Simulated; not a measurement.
# Yb2Ti: what a guessed cell relaxes into, part 2 of 4

The task: take a trial cell of Yb2Ti to zero force and stress.

DFT PBE, scalar-relativistic, plane waves, PAW. The steps go on from the part before.

## 3. A loose first relaxation

The input, input.yaml:

```yaml
crystal:
  lattice:
    - [5.03482083, 0.0, 0.0]
    - [0.0, 5.03482083, 0.0]
    - [0.0, 0.0, 5.03482083]
  atoms:
    - { symbol: Yb, position: [0.25, 0.75, 0.25] }
    - { symbol: Yb, position: [0.75, 0.25, 0.25] }
    - { symbol: Yb, position: [0.25, 0.25, 0.75] }
    - { symbol: Yb, position: [0.75, 0.75, 0.75] }
    - { symbol: Ti, position: [0.0, 0.0, 0.0] }
    - { symbol: Ti, position: [0.5, 0.5, 0.5] }
basis:
  ecutwfc: 420
kpoints:
  mp_grid: { grid: [4, 4, 4] }
hamiltonian:
  xc: pbe
scf:
  occupations: { method: gaussian, width: 0.1 }
  lower_state_search: "off"
output:
  forces: true
  stress: true
  eigenvalues: true
relax:
  adjacent_minimum: "off"
  f_tol: 0.04
  max_steps: 70
  cell: { stress_tol: 0.4 }
```

Launch:

```bash
$ dft run input.yaml --threads 1 --pin off --max-ram 2560MiB --backend cpu --events-out ev --progress --plain --runs-dir out
```

Standard output:

```text
Warning: RAYON_NUM_THREADS=1 ignored (pool sized by the plan → 1); use --threads N
Engine: dft, x86_64-unknown-linux-gnu
Pseudopotentials: kind: paw
Pseudopotential: Yb, paw, valence charge 24, recommended cutoff 420 eV (normal), Yb.paw
Pseudopotential: Ti, paw, valence charge 12, recommended cutoff 420 eV (normal), Ti.paw
Functional definition: PBE
  parameter kappa = 0.804
  parameter beta = 0.06672455060314922
  exchange = pbe_x(kappa = kappa, mu = beta*pi^2/3)
  correlation = pbe_c(beta = beta)
Crystal: 6 atoms, lattice volume = 127.630 Å³
Basis set: ecut = 420 eV, 2517 PW (Γ), exchange–correlation on 72×72×72 points (8 copies of the dense FFT grid, shifted against one another)
Bands: 72, of which v1, the nominal top of the filled ones, is band 60 counted from 1 (59 counted from 0)
Symmetry: 48 space group operations
Space group: Pn-3m (ITA 224), of the structure as read, at distance tolerance 5.0e-5 Å
k-points: 10 of 64
Non-local potential: Yb, projectors of the file, l = 0: 3, l = 1: 2, l = 2: 2, l = 3: 3
Non-local potential: Ti, projectors of the file, l = 0: 3, l = 1: 2, l = 2: 3, l = 3: 1
PAW form: soft (Blöchl's): semilocal exchange-correlation on the pseudo side does not see the compensation charge
PAW one-centre angular grid: Yb, 590 points (default); XC on 64 Gauss nodes
PAW one-centre angular grid: Ti, 590 points (default); XC on 64 Gauss nodes
Initial density: superposition of atomic densities (neutral atoms: chi_scale 0, normalization atom), corrected by the library's trained network
Initial wavefunctions: pseudopotential atomic-orbital guess
Functional: x = pbe(κ = 0.804, μ = 0.2195149727645171), c = pbe(β = 0.06672455060314922)
SCF iter   1: F=—  HF=-60167.728269 eV  |F-HF|=—  |Δ(HF+E_count)|=         —  Δρ=2.01e-2  dr2=4.18e-1  ethr=1.77e-3  ⟨swp⟩=6.1  Hψ=3202  notcnv=0
preconditioner: auto → Kerker (q_TF=auto, 2.700 Å⁻¹)  [metal: Δε(μ)=0.018 eV  Ē_g=11.688 eV  σ=0.100 eV  W_gap=0.10  n_scr=32 (ndim 8)  ℏωp=34.2 eV  f_vac=0.000  D(μ)=10.29/eV (n_scr^D=122)]
SCF iter   2: F=—  HF=-60167.663732 eV  |F-HF|=—  |Δ(HF+E_count)|=   6.45e-2  Δρ=9.14e-3  dr2=9.30e-2  ethr=3.49e-4  ⟨swp⟩=2.5  Hψ=1435  notcnv=0  defer=26
SCF iter   3: F=—  HF=-60167.645983 eV  |F-HF|=—  |Δ(HF+E_count)|=   1.77e-2  Δρ=3.16e-3  dr2=1.82e-2  ethr=7.75e-5  ⟨swp⟩=2.2  Hψ=1154  notcnv=0  defer=26
SCF iter   4: F=—  HF=-60167.645369 eV  |F-HF|=—  |Δ(HF+E_count)|=   6.13e-4  Δρ=1.04e-3  dr2=2.31e-3  ethr=1.52e-5  ⟨swp⟩=2.3  Hψ=1275  notcnv=0  defer=26
SCF iter   5: F=—  HF=-60167.645195 eV  |F-HF|=—  |Δ(HF+E_count)|=   1.74e-4  Δρ=3.00e-4  dr2=1.37e-4  ethr=1.93e-6  ⟨swp⟩=2.4  Hψ=1177  notcnv=0  defer=26
SCF iter   6: F=—  HF=-60167.645231 eV  |F-HF|=—  |Δ(HF+E_count)|=   3.59e-5  Δρ=1.46e-4  dr2=3.32e-5  ethr=1.14e-7  ⟨swp⟩=2.5  Hψ=1254  notcnv=0  defer=26
SCF iter   7: F=—  HF=-60167.645133 eV  |F-HF|=—  |Δ(HF+E_count)|=   9.79e-5  Δρ=4.16e-5  dr2=1.78e-6  ethr=2.77e-8  ⟨swp⟩=2.0  Hψ=1271  notcnv=0  defer=26
SCF iter   8: F=—  HF=-60167.645133 eV  |F-HF|=—  |Δ(HF+E_count)|=   1.66e-7  Δρ=1.37e-5  dr2=2.39e-7  ethr=1.48e-9  ⟨swp⟩=2.1  Hψ=1289  notcnv=0  defer=26
SCF iter   9: F=-60167.645133 eV  HF=-60167.645133 eV  |F-HF|=2.15e-8  |Δ(HF+E_count)|=   7.13e-8  Δρ=4.13e-6  dr2=3.52e-8  ethr=8.33e-11  ⟨swp⟩=12.8  Hψ=4387  notcnv=0
SCF 1 converged in 9 iterations: F = -60167.645133 eV  dr2 = 3.52e-8
relax step   1: F+E_penalty+E_count = -60167.64513317 eV  Δ(F+E_penalty+E_count) = +0.000e0 eV  max|allowed force component| = 2.506e-18 eV/Å  Δτ_max = 0.0000 Å  P = +18.612 GPa  Ω = 127.630 Å³  (9 SCF iters, dr2 threshold 1.00e-7 eV, accepted)
Crystal: 6 atoms, lattice volume = 147.220 Å³
Basis set: ecut = 420 eV, 2897 PW (Γ), exchange–correlation on 72×72×72 points (8 copies of the dense FFT grid, shifted against one another)
Initial density: handed on by an earlier stage of this run
Initial wavefunctions: those handed on with the density
SCF iter   1: F=—  HF=-60170.339704 eV  |F-HF|=—  |Δ(HF+E_count)|=         —  Δρ=6.85e-2  dr2=9.73e0  ethr=3.10e-3  ⟨swp⟩=9.3  Hψ=3882  notcnv=0
preconditioner: auto → Kerker (q_TF=auto, 2.637 Å⁻¹)  [metal: Δε(μ)=0.073 eV  Ē_g=9.115 eV  σ=0.100 eV  W_gap=0.36  n_scr=32 (ndim 8)  ℏωp=30.0 eV  f_vac=0.000  D(μ)=7.15/eV (n_scr^D=80)]
SCF iter   2: F=—  HF=-60169.446572 eV  |F-HF|=—  |Δ(HF+E_count)|=   8.93e-1  Δρ=1.82e-2  dr2=1.07e0  ethr=3.10e-3  ⟨swp⟩=3.0  Hψ=1296  notcnv=0  defer=37
SCF iter   3: F=—  HF=-60169.255389 eV  |F-HF|=—  |Δ(HF+E_count)|=   1.91e-1  Δρ=5.90e-3  dr2=1.21e-1  ethr=8.95e-4  ⟨swp⟩=3.2  Hψ=1444  notcnv=0  defer=39
SCF iter   4: F=—  HF=-60169.259662 eV  |F-HF|=—  |Δ(HF+E_count)|=   4.27e-3  Δρ=4.85e-3  dr2=2.21e-2  ethr=1.01e-4  ⟨swp⟩=3.2  Hψ=1492  notcnv=0  defer=39
SCF iter   5: F=—  HF=-60169.265490 eV  |F-HF|=—  |Δ(HF+E_count)|=   5.83e-3  Δρ=5.02e-3  dr2=5.33e-2  ethr=1.85e-5  ⟨swp⟩=2.7  Hψ=1567  notcnv=0  defer=39
SCF iter   6: F=—  HF=-60169.261803 eV  |F-HF|=—  |Δ(HF+E_count)|=   3.69e-3  Δρ=1.52e-3  dr2=5.45e-3  ethr=1.85e-5  ⟨swp⟩=2.1  Hψ=1133  notcnv=0  defer=39
SCF iter   7: F=—  HF=-60169.261395 eV  |F-HF|=—  |Δ(HF+E_count)|=   4.09e-4  Δρ=2.64e-4  dr2=2.18e-4  ethr=4.55e-6  ⟨swp⟩=2.0  Hψ=1025  notcnv=0  defer=39
SCF iter   8: F=—  HF=-60169.261361 eV  |F-HF|=—  |Δ(HF+E_count)|=   3.38e-5  Δρ=2.77e-4  dr2=1.26e-4  ethr=1.82e-7  ⟨swp⟩=2.8  Hψ=1467  notcnv=0  defer=39
SCF iter   9: F=—  HF=-60169.261355 eV  |F-HF|=—  |Δ(HF+E_count)|=   5.46e-6  Δρ=1.79e-4  dr2=5.19e-5  ethr=1.05e-7  ⟨swp⟩=1.0  Hψ=679  notcnv=0  defer=39
SCF iter  10: F=—  HF=-60169.261353 eV  |F-HF|=—  |Δ(HF+E_count)|=   2.67e-6  Δρ=1.03e-5  dr2=1.33e-7  ethr=5.00e-10  ⟨swp⟩=14.8  Hψ=5607  notcnv=0
SCF iter  11: F=-60169.261353 eV  HF=-60169.261353 eV  |F-HF|=7.55e-8  |Δ(HF+E_count)|=   1.07e-7  Δρ=7.10e-6  dr2=7.59e-8  ethr=1.11e-10  ⟨swp⟩=5.9  Hψ=3334  notcnv=0
SCF 2 converged in 11 iterations: F = -60169.261353 eV  dr2 = 7.59e-8
relax step   2: F+E_penalty+E_count = -60169.26135250 eV  Δ(F+E_penalty+E_count) = -1.616e0 eV  max|allowed force component| = 2.274e-17 eV/Å  Δτ_max = 0.0000 Å  P = +9.106 GPa  Ω = 147.220 Å³  energy of the carried Pulay correction = -7.592e-3 eV  (11 SCF iters, dr2 threshold 6.00e-7 eV, accepted)
Crystal: 6 atoms, lattice volume = 168.720 Å³
Basis set: ecut = 420 eV, 3287 PW (Γ), exchange–correlation on 72×72×72 points (8 copies of the dense FFT grid, shifted against one another)
SCF iter   1: F=—  HF=-60170.902668 eV  |F-HF|=—  |Δ(HF+E_count)|=         —  Δρ=5.85e-2  dr2=8.12e0  ethr=3.10e-3  ⟨swp⟩=9.2  Hψ=4139  notcnv=0
preconditioner: auto → Kerker (q_TF=auto, 2.578 Å⁻¹)  [metal: Δε(μ)=0.034 eV  Ē_g=8.787 eV  σ=0.100 eV  W_gap=0.19  n_scr=56 (ndim 8)  ℏωp=28.0 eV  f_vac=0.000  D(μ)=5.20/eV (n_scr^D=32)]
SCF iter   2: F=—  HF=-60170.189877 eV  |F-HF|=—  |Δ(HF+E_count)|=   7.13e-1  Δρ=1.27e-2  dr2=6.17e-1  ethr=3.10e-3  ⟨swp⟩=3.0  Hψ=1353  notcnv=0  defer=39
preconditioner: auto → Resta (q_TF=auto, 2.578 Å⁻¹)  ε∞=12.3  [insulator: Δε(μ)=0.162 eV  Ē_g=8.319 eV  σ=0.100 eV  W_gap=0.75  n_scr=56 (ndim 8)  ℏωp=28.0 eV  f_vac=0.000  D(μ)=6.20/eV (n_scr^D=56)  ε∞_Penn≈12.3]
SCF iter   3: F=—  HF=-60170.063687 eV  |F-HF|=—  |Δ(HF+E_count)|=   1.26e-1  Δρ=4.26e-3  dr2=7.11e-2  ethr=5.14e-4  ⟨swp⟩=3.5  Hψ=1510  notcnv=0  defer=41
SCF iter   4: F=—  HF=-60170.060435 eV  |F-HF|=—  |Δ(HF+E_count)|=   3.25e-3  Δρ=2.84e-3  dr2=8.64e-3  ethr=5.93e-5  ⟨swp⟩=2.6  Hψ=1424  notcnv=0  defer=39
SCF iter   5: F=—  HF=-60170.063508 eV  |F-HF|=—  |Δ(HF+E_count)|=   3.07e-3  Δρ=1.79e-3  dr2=6.48e-3  ethr=7.20e-6  ⟨swp⟩=3.1  Hψ=1771  notcnv=0  defer=39
SCF iter   6: F=—  HF=-60170.063247 eV  |F-HF|=—  |Δ(HF+E_count)|=   2.61e-4  Δρ=4.25e-4  dr2=2.92e-4  ethr=5.40e-6  ⟨swp⟩=2.1  Hψ=1081  notcnv=0  defer=39
SCF iter   7: F=—  HF=-60170.063356 eV  |F-HF|=—  |Δ(HF+E_count)|=   1.09e-4  Δρ=2.59e-4  dr2=1.23e-4  ethr=2.43e-7  ⟨swp⟩=2.5  Hψ=1430  notcnv=0  defer=37
SCF iter   8: F=—  HF=-60170.063357 eV  |F-HF|=—  |Δ(HF+E_count)|=   1.11e-6  Δρ=2.65e-4  dr2=1.35e-4  ethr=1.02e-7  ⟨swp⟩=1.1  Hψ=738  notcnv=0  defer=37
SCF iter   9: F=—  HF=-60170.063349 eV  |F-HF|=—  |Δ(HF+E_count)|=   7.79e-6  Δρ=7.93e-5  dr2=1.28e-5  ethr=1.02e-7  ⟨swp⟩=1.1  Hψ=701  notcnv=0  defer=37
SCF iter  10: F=—  HF=-60170.063350 eV  |F-HF|=—  |Δ(HF+E_count)|=   7.61e-7  Δρ=1.92e-5  dr2=1.27e-6  ethr=1.07e-8  ⟨swp⟩=2.0  Hψ=1070  notcnv=0  defer=37
SCF iter  11: F=-60170.063350 eV  HF=-60170.063350 eV  |F-HF|=6.48e-9  |Δ(HF+E_count)|=   1.89e-7  Δρ=4.46e-6  dr2=1.55e-8  ethr=5.00e-10  ⟨swp⟩=14.2  Hψ=4294  notcnv=0
SCF 3 converged in 11 iterations: F = -60170.063350 eV  dr2 = 1.55e-8
relax step   3: F+E_penalty+E_count = -60170.06334996 eV  Δ(F+E_penalty+E_count) = -8.020e-1 eV  max|allowed force component| = 3.412e-17 eV/Å  Δτ_max = 0.0000 Å  P = +3.412 GPa  Ω = 168.720 Å³  energy of the carried Pulay correction = -1.478e-2 eV  (11 SCF iters, dr2 threshold 6.00e-7 eV, accepted)
[... 16 lines left out ...]
relax step   4: F+E_penalty+E_count = -60170.23950379 eV  Δ(F+E_penalty+E_count) = -1.762e-1 eV  max|allowed force component| = 3.123e-17 eV/Å  Δτ_max = 0.0000 Å  P = +0.234 GPa  Ω = 184.857 Å³  energy of the carried Pulay correction = -1.954e-2 eV  (10 SCF iters, dr2 threshold 6.00e-7 eV, accepted)
[... 13 lines left out ...]
relax step   5: F+E_penalty+E_count = -60170.33866269 eV  Δ(F+E_penalty+E_count) = -9.916e-2 eV  max|allowed force component| = 2.930e-17 eV/Å  Δτ_max = 0.0000 Å  P = +1.357 GPa  Ω = 184.857 Å³  stress off target by 1.36e0 GPa  SCF on the basis re-selected at this cell (its energy is not comparable with the rows above)  (8 SCF iters)
[... 14 lines left out ...]
relax step   6: F+E_penalty+E_count = -60170.38234958 eV  Δ(F+E_penalty+E_count) = -4.369e-2 eV  max|allowed force component| = 4.626e-17 eV/Å  Δτ_max = 0.0000 Å  P = +0.561 GPa  Ω = 192.540 Å³  energy of the carried Pulay correction = -1.591e-3 eV  (8 SCF iters, dr2 threshold 6.00e-7 eV, accepted)
[... 13 lines left out ...]
relax step   7: F+E_penalty+E_count = -60170.39116052 eV  Δ(F+E_penalty+E_count) = -8.811e-3 eV  max|allowed force component| = 8.577e-18 eV/Å  Δτ_max = 0.0000 Å  P = -0.107 GPa  Ω = 200.594 Å³  energy of the carried Pulay correction = -3.509e-3 eV  (8 SCF iters, dr2 threshold 6.00e-7 eV, accepted)
iter 1 solved again at ethr=6.39e-8 eV; its pass at ethr=3.10e-3 eV (dr2=7.66e-5 eV) is discarded
SCF iter   1: F=—  HF=-60170.393851 eV  |F-HF|=—  |Δ(HF+E_count)|=         —  Δρ=1.83e-4  dr2=4.17e-6  ethr=6.39e-8  ⟨swp⟩=4.5  Hψ=5824  notcnv=0
preconditioner: auto → Kerker (q_TF=auto, 2.504 Å⁻¹)  [metal: Δε(μ)=0.047 eV  Ē_g=7.997 eV  σ=0.100 eV  W_gap=0.25  n_scr=56 (ndim 8)  ℏωp=25.7 eV  f_vac=0.000  D(μ)=12.06/eV (n_scr^D=122)]
SCF iter   2: F=—  HF=-60170.394170 eV  |F-HF|=—  |Δ(HF+E_count)|=   3.19e-4  Δρ=1.06e-4  dr2=6.10e-6  ethr=3.48e-9  ⟨swp⟩=2.0  Hψ=1297  notcnv=0
SCF iter   3: F=—  HF=-60170.394281 eV  |F-HF|=—  |Δ(HF+E_count)|=   1.11e-4  Δρ=1.50e-5  dr2=4.50e-7  ethr=3.48e-9  ⟨swp⟩=2.0  Hψ=1239  notcnv=0
SCF iter   4: F=—  HF=-60170.394282 eV  |F-HF|=—  |Δ(HF+E_count)|=   8.31e-7  Δρ=5.92e-6  dr2=7.85e-8  ethr=3.75e-10  ⟨swp⟩=2.0  Hψ=1300  notcnv=0
SCF iter   5: F=—  HF=-60170.394282 eV  |F-HF|=—  |Δ(HF+E_count)|=   4.13e-8  Δρ=2.56e-6  dr2=2.65e-9  ethr=6.54e-11  ⟨swp⟩=2.0  Hψ=1289  notcnv=0
SCF iter   6: F=-60170.394282 eV  HF=-60170.394282 eV  |F-HF|=1.75e-10  |Δ(HF+E_count)|=   6.42e-8  Δρ=4.56e-7  dr2=5.22e-10  ethr=2.21e-12  ⟨swp⟩=7.3  Hψ=3486  notcnv=0
SCF 8 converged in 6 iterations: F = -60170.394282 eV  dr2 = 5.22e-10
relax step   8: F+E_penalty+E_count = -60170.39428180 eV  Δ(F+E_penalty+E_count) = -3.121e-3 eV  max|allowed force component| = 1.137e-17 eV/Å  Δτ_max = 0.0000 Å  P = -0.115 GPa  Ω = 200.594 Å³  stress off target by 1.15e-1 GPa  SCF on the basis re-selected at this cell (its energy is not comparable with the rows above)  (6 SCF iters)
basis re-selected at this cell: Δ(F+E_penalty+E_count) = -3.121e-3 eV, ΔP = -0.009 GPa vs the last step (what re-selecting the basis moved, of the pressure what is left beyond the Pulay correction that the steps carried, after the strain that the cell walked since its last selection, with what the two solves' SCF thresholds leave and, on support functions, any second-order correction that the steps lacked; it is no measure of the basis error at this ecutwfc). This SCF's stress stands 1.15e-1 GPa from its target on what of the cell is left free (relax.cell.stress_tol is 4.00e-1 GPa) and its largest allowed force component is 1.14e-17 eV/Å (relax.f_tol is 4.00e-2 eV/Å): within both
SCF converged after 6 iterations
Free energy (F): -60170.394282 eV
Harris-Foulkes:  -60170.394282 eV  (|F-HF|=1.75e-10)
Internal energy: -60170.334047 eV  (E = F + TS)
E sigma→0 (E₀):  -60170.364164 eV
Entropy (-TS):   -0.060235 eV (-10.039 meV/atom)
Fermi energy:    8.981801 eV
--- Per-component energies (eV) ---
  E_band       = -571.265088
  E_kinetic    = 1987.960332
  E_local      = -29335.517056  (includes V_loc(G=0)·N_el)
  E_nonlocal   = 2197.735977
  E_hartree    = 12748.043425
  E_xc         = -851.196055
  E_vxc        = -1061.353642  (∫ρ·V_xc dr)
  E_paw        = -31499.555403  (= ΣΔE_a)
  E_vpaw       = 143.823046  (= ΣTr[D̂ρ^β])
  E_aug_tail   = 0.000255  (compensation charges beyond the density's cutoff)
  E_ewald      = -15417.805522
  E_smearing   = -0.060235  (= −TS)
  E_closure    = 0.000000  (closes the sum)
  Σ components = -60170.394282   (vs F -60170.394282, Δ=0.00e0)
--- Forces (eV/Å), atoms counted from 1 ---
  atom   1  Yb     0.00000000     0.00000000    -0.00000000
  atom   2  Yb    -0.00000000    -0.00000000     0.00000000
  atom   3  Yb     0.00000000    -0.00000000    -0.00000000
  atom   4  Yb    -0.00000000     0.00000000     0.00000000
  atom   5  Ti    -0.00000000     0.00000000    -0.00000000
  atom   6  Ti     0.00000000    -0.00000000     0.00000000
  max |Σ_I F_I| component: 4.63e-18 eV/Å
--- Stress (GPa, compression-positive) ---
       -0.115037       0.000000       0.000000
        0.000000      -0.115037      -0.000000
        0.000000      -0.000000      -0.115037
  P = ⅓ Tr σ = -0.1150 GPa (-1.150 kbar)
--- Band table (eV; the first three rows and the last of 10) ---
  k-point 0: bands = ["-47.1126", "-47.1061", "-42.5780", "-42.5780", "-42.5780", "-42.5679", "-23.5800", "-23.5800", "-23.5800", "-23.5150", "-23.5150", "-23.5150", "-15.3345", "-15.1827", "-15.1827", "-15.1827", "-14.8041", "-14.8041", "-14.7405", "-14.7405", "-14.7405", "-14.7150", "-14.7150", "-14.7150", "4.8367", "8.0147", "8.0147", "8.0149", "8.0149", "8.0149", "8.0480", "8.0480", "8.0480", "8.1531", "8.1695", "8.1695", "8.2180", "8.2180", "8.2180", "8.2619", "8.2619", "8.2619", "8.4181", "8.4181", "8.4305", "8.4305", "8.4305", "8.4599", "8.4599", "8.4599", "8.6717", "8.6898", "8.7045", "8.7045", "8.7045", "8.7118", "8.7118", "8.7118", "9.2729", "9.2729", "9.3298", "9.3298", "9.3298", "10.1480", "10.2783", "10.7353", "10.7353", "10.7353", "11.7500", "11.7500", "12.1737", "12.1737"]
  k-point 1: bands = ["-47.1117", "-47.1070", "-42.5780", "-42.5780", "-42.5765", "-42.5693", "-23.5797", "-23.5797", "-23.5706", "-23.5246", "-23.5153", "-23.5153", "-15.3124", "-15.2052", "-15.1826", "-15.1826", "-14.7948", "-14.7913", "-14.7499", "-14.7380", "-14.7380", "-14.7283", "-14.7178", "-14.7178", "5.1971", "7.5945", "7.9558", "7.9558", "8.0225", "8.0478", "8.0527", "8.0992", "8.1204", "8.1350", "8.1565", "8.1565", "8.2404", "8.2404", "8.3553", "8.3637", "8.3709", "8.3709", "8.3842", "8.4197", "8.4256", "8.4256", "8.4859", "8.4859", "8.4937", "8.5038", "8.6019", "8.6920", "8.7017", "8.7017", "8.7030", "8.7137", "8.7137", "8.7226", "8.7232", "9.1140", "9.2632", "9.2632", "9.4092", "9.7320", "10.6451", "10.8874", "10.8874", "10.9704", "11.5993", "11.8052", "12.2101", "12.2695"]
  k-point 2: bands = ["-47.1094", "-47.1094", "-42.5780", "-42.5780", "-42.5729", "-42.5729", "-23.5794", "-23.5794", "-23.5477", "-23.5477", "-23.5157", "-23.5157", "-15.2590", "-15.2590", "-15.1825", "-15.1825", "-14.7724", "-14.7724", "-14.7601", "-14.7601", "-14.7345", "-14.7345", "-14.7215", "-14.7215", "6.2177", "6.2177", "7.9456", "7.9456", "8.0477", "8.0477", "8.0581", "8.0581", "8.1044", "8.1044", "8.1655", "8.1655", "8.2433", "8.2433", "8.3744", "8.3744", "8.4190", "8.4190", "8.4203", "8.4203", "8.4272", "8.4272", "8.6458", "8.6458", "8.6851", "8.6851", "8.6955", "8.6955", "8.6976", "8.6976", "8.7668", "8.7668", "8.7804", "8.7804", "8.8257", "8.8257", "9.1369", "9.1369", "9.3777", "9.3777", "10.6135", "10.6135", "11.1110", "11.1110", "11.9018", "11.9018", "11.9916", "11.9916"]
  k-point 9: bands = ["-47.1126", "-47.1061", "-42.5789", "-42.5789", "-42.5789", "-42.5650", "-23.5804", "-23.5804", "-23.5804", "-23.5148", "-23.5148", "-23.5148", "-15.3396", "-15.1813", "-15.1813", "-15.1813", "-14.7917", "-14.7917", "-14.7917", "-14.7251", "-14.7251", "-14.7177", "-14.7177", "-14.7177", "7.3636", "7.9194", "7.9194", "7.9194", "7.9519", "7.9519", "7.9519", "8.0386", "8.0386", "8.1474", "8.2115", "8.2115", "8.2115", "8.2649", "8.2649", "8.2649", "8.4058", "8.4058", "8.4058", "8.4506", "8.4506", "8.4559", "8.4559", "8.4699", "8.4699", "8.4699", "8.6583", "8.6939", "8.6939", "8.6939", "8.6996", "8.6996", "8.6996", "8.7332", "8.9557", "8.9557", "8.9557", "9.0354", "9.0354", "9.0354", "9.0976", "10.3339", "10.3339", "11.3161", "11.3161", "11.3161", "11.5673", "11.5673"]
--- Relaxed structure (6 steps of the walk, 6 accepted, 2 SCFs on fresh bases) ---
  F+E_penalty+E_count = -60170.39428180 eV   max|allowed force component| = 1.137e-17 eV/Å   (the final SCF, on the basis selected at the relaxed cell)
  cell:  # Å, volume = 200.5939 Å³
    - [5.853818170929722, -4.365441207277734e-33, 2.311115933264683e-33]
    - [1.2839532962581575e-33, 5.853818170929722, -1.2839532962581576e-34]
    - [1.7975346147614202e-33, 6.419766481290786e-34, 5.853818170929722]
  atoms:
    - { symbol: Yb, position: [0.25, 0.7499999999999999, 0.25] }
    - { symbol: Yb, position: [0.7499999999999999, 0.25, 0.25] }
    - { symbol: Yb, position: [0.25, 0.25, 0.7499999999999999] }
    - { symbol: Yb, position: [0.7499999999999999, 0.7499999999999999, 0.7499999999999999] }
    - { symbol: Ti, position: [-1.5328441857002452e-33, 1.650248900073003e-34, 2.4274958354276923e-35] }
    - { symbol: Ti, position: [0.5, 0.5, 0.5] }
```

Wall time 92 s (1 thread of Intel Xeon Platinum 8259CL at 2.50GHz (Skylake/Cascade Lake), shared host); peak memory 0.56 GiB.

The steps of the relaxation:

| step | energy from step 1 (eV/cell) | largest force component (eV/Å) | pressure (GPa) | volume (Å³) |
| --- | --- | --- | --- | --- |
| 1 | 0.0000 | 0.0000 | 18.61 | 127.63 |
| 2 | -1.6162 | 0.0000 | 9.11 | 147.22 |
| 3 | -2.4182 | 0.0000 | 3.41 | 168.72 |
| 4 | -2.5944 | 0.0000 | 0.23 | 184.86 |
| 5 | -2.6935 | 0.0000 | 1.36 | 184.86 |
| 6 | -2.7372 | 0.0000 | 0.56 | 192.54 |
| 7 | -2.7460 | 0.0000 | -0.11 | 200.59 |
| 8 | -2.7491 | 0.0000 | -0.12 | 200.59 |

Step 1 is the start. Steps 5, 8 each repeat the geometry before them on a plane-wave basis chosen anew, so the energy can jump there without any move.

|  | before | after | change |
| --- | --- | --- | --- |
| a (Å) | 5.035 | 5.854 | +16.3 % |
| b (Å) | 5.035 | 5.854 | +16.3 % |
| c (Å) | 5.035 | 5.854 | +16.3 % |
| volume (Å³/atom) | 21.27 | 33.43 | +57.2 % |
| shortest distance (Å) | 2.180 | 2.535 | +16.3 % |
| space group (0.01 Å) | Pn-3m | Pn-3m | same |

The run keeps the 48 symmetry operations of the start, so it could not have lowered the symmetry.

(Continued in part 3 of 4.)
